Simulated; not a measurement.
# AlO2: from a guess to a relaxed structure

Aim: relax a trial structure of AlO2 and see where it ends.

Method: DFT PBE, scalar-relativistic, plane waves, PAW.

**1. The structure to begin with**

Symmetry: R-3m, No. 166, trigonal system. The conventional cell has a = 3.067 Å, b = 3.067 Å, c = 12.636 Å, α = 90.00°, β = 90.00°, γ = 120.00°. Al (site symmetry -3m) is surrounded by 6 O at 1.99 Å. O (site symmetry 3m) has 3 Al at 1.99 Å as nearest neighbours.

As a file:

```xyz
3
Lattice="1.5337 0.8855 4.2121 -1.5337 0.8855 4.2121 0.0000 -1.7709 4.2121" Properties=species:S:1:pos:R:3 pbc="T T T"
Al    0.0000    0.0000    0.0000
O     0.0000    0.0000    3.3082
O     0.0000    0.0000    9.3280
```

A structure generator made this guess: species swapped into a database cell of Rb2O (R-3m, No. 166), with O on the Rb sites and Al on the O sites. Its size is a rough estimate.

**2. Probe: one point on a coarse mesh**

input.yaml reads:

```yaml
crystal:
  lattice:
    - [1.53368767, 0.88547499, 4.21207102]
    - [-1.53368767, 0.88547499, 4.21207102]
    - [0.0, -1.77094998, 4.21207102]
  atoms:
    - { symbol: Al, position: [0.0, 0.0, 0.0] }
    - { symbol: O, position: [0.261801, 0.261801, 0.261801] }
    - { symbol: O, position: [0.738199, 0.738199, 0.738199] }
basis:
  ecutwfc: 420
kpoints:
  mp_grid: { grid: [6, 6, 6] }
hamiltonian:
  xc: pbe
scf:
  occupations: { method: gaussian, width: 0.1 }
  lower_state_search: "off"
output:
  forces: true
  stress: true
  eigenvalues: true
```

On the command line:

```console
$ dft run input.yaml --threads 1 --pin off --max-ram 2560MiB --backend cpu --events-out ev --progress --plain --runs-dir out
```

The program printed, cut to the lines that bear on the results:

```text
[...]
SCF converged after 6 iterations
Free energy (F): -1673.075339 eV
[...]
E sigma→0 (E₀):  -1673.067245 eV
Entropy (-TS):   -0.016189 eV (-5.396 meV/atom)
Fermi energy:    3.303835 eV
[...]
--- Forces (eV/Å), atoms counted from 1 ---
  atom   1  Al     0.00000000     0.00000000    -0.00000000
  atom   2  O      0.00000000    -0.00000000     0.70173984
  atom   3  O     -0.00000000     0.00000000    -0.70173984
[...]
--- Stress (GPa, compression-positive) ---
      -19.435787       0.000000       0.000000
        0.000000     -19.435787       0.000000
        0.000000       0.000000      -7.632194
  P = ⅓ Tr σ = -15.5013 GPa (-155.013 kbar)
--- Band table (eV; the first three rows and the last of 32) ---
  k-point 0: bands = ["-14.7569", "-12.3012", "-0.2527", "1.7997", "1.7997", "2.8793", "2.8793", "3.7826", "8.7480", "11.8373", "17.2595", "17.2595"]
[...]
```

Wall time 1 s (1 thread of Arm Neoverse V1, shared host); peak memory 0.26 GiB.

From the probe: pressure -15.5 GPa, largest force 0.70 eV/Å, gap on this mesh none (metal). A cheap, loose relaxation comes first.

**3. Spin check on a coarse mesh**

input.yaml: that of step 2 with these lines changed.

```diff
@@ -7,4 +7,4 @@
     - { symbol: Al, position: [0.0, 0.0, 0.0] }
-    - { symbol: O, position: [0.261801, 0.261801, 0.261801] }
-    - { symbol: O, position: [0.738199, 0.738199, 0.738199] }
+    - { symbol: O, position: [0.261801, 0.261801, 0.261801], spin: 1.0 }
+    - { symbol: O, position: [0.738199, 0.738199, 0.738199], spin: 1.0 }
 basis:
@@ -22 +22,4 @@
   eigenvalues: true
+  populations: true
+magnetization:
+  spin_polarized: true
```

On the command line:

```console
$ dft run input.yaml --threads 1 --pin off --max-ram 2560MiB --backend cpu --events-out ev --progress --plain --runs-dir out
```

The program printed, cut to the lines that bear on the results:

```text
[...]
SCF converged after 13 iterations
Magnetization: 1.0000 μB (8.0000 up, 7.0000 down)
Absolute magnetization: 1.0569 μB (∫|ρ↑−ρ↓|, with the PAW one-centre terms)
Spin contamination: 0.0034 ħ² per cell (⟨S²⟩ above its minimum at these occupations)
Per-site moments (μB) at R_I (Å): [(-0.007049990632534312, 0.82016941191032), (0.4550849517108662, 0.82016941191032), (0.45508495171086616, 0.8201694119103202)]
[...]
  P = ⅓ Tr σ = -14.3083 GPa (-143.083 kbar)
--- Band table (eV; the first three rows and the last of 64) ---
  k-point 0 ↑: bands = ["-15.0446", "-12.6512", "-0.7375", "1.6196", "1.6196", "2.6844", "2.6844", "3.1098", "8.6490", "11.7774", "17.2790", "17.2790", "18.1109"]
[...]
--- Löwdin populations: 3 sites ---
  site symbol       q [e]    m [muB]
     0     Al      1.7322    -0.0530
     1      O      6.5816     0.5290
     2      O      6.5816     0.5290
  spilling = 0.006974 (of n_electrons = 15.000000)
```

Wall time 3.3 s (1 thread of Arm Neoverse V1, shared host); peak memory 0.27 GiB.

Per atom:

| atom | moment in the atom's sphere (μB) | Löwdin electrons |
| --- | --- | --- |
| Al1 | -0.01 | 1.73 |
| O2 | 0.46 | 6.58 |
| O3 | 0.46 | 6.58 |

The same cell is solved with trial moments on O. The largest site moment that stays is 0.46 μB and the cell's total 1.00 μB. The workflow keeps spin only above 0.25 μB on a site, so spin is kept from here on.

[end of part 1 of 3]
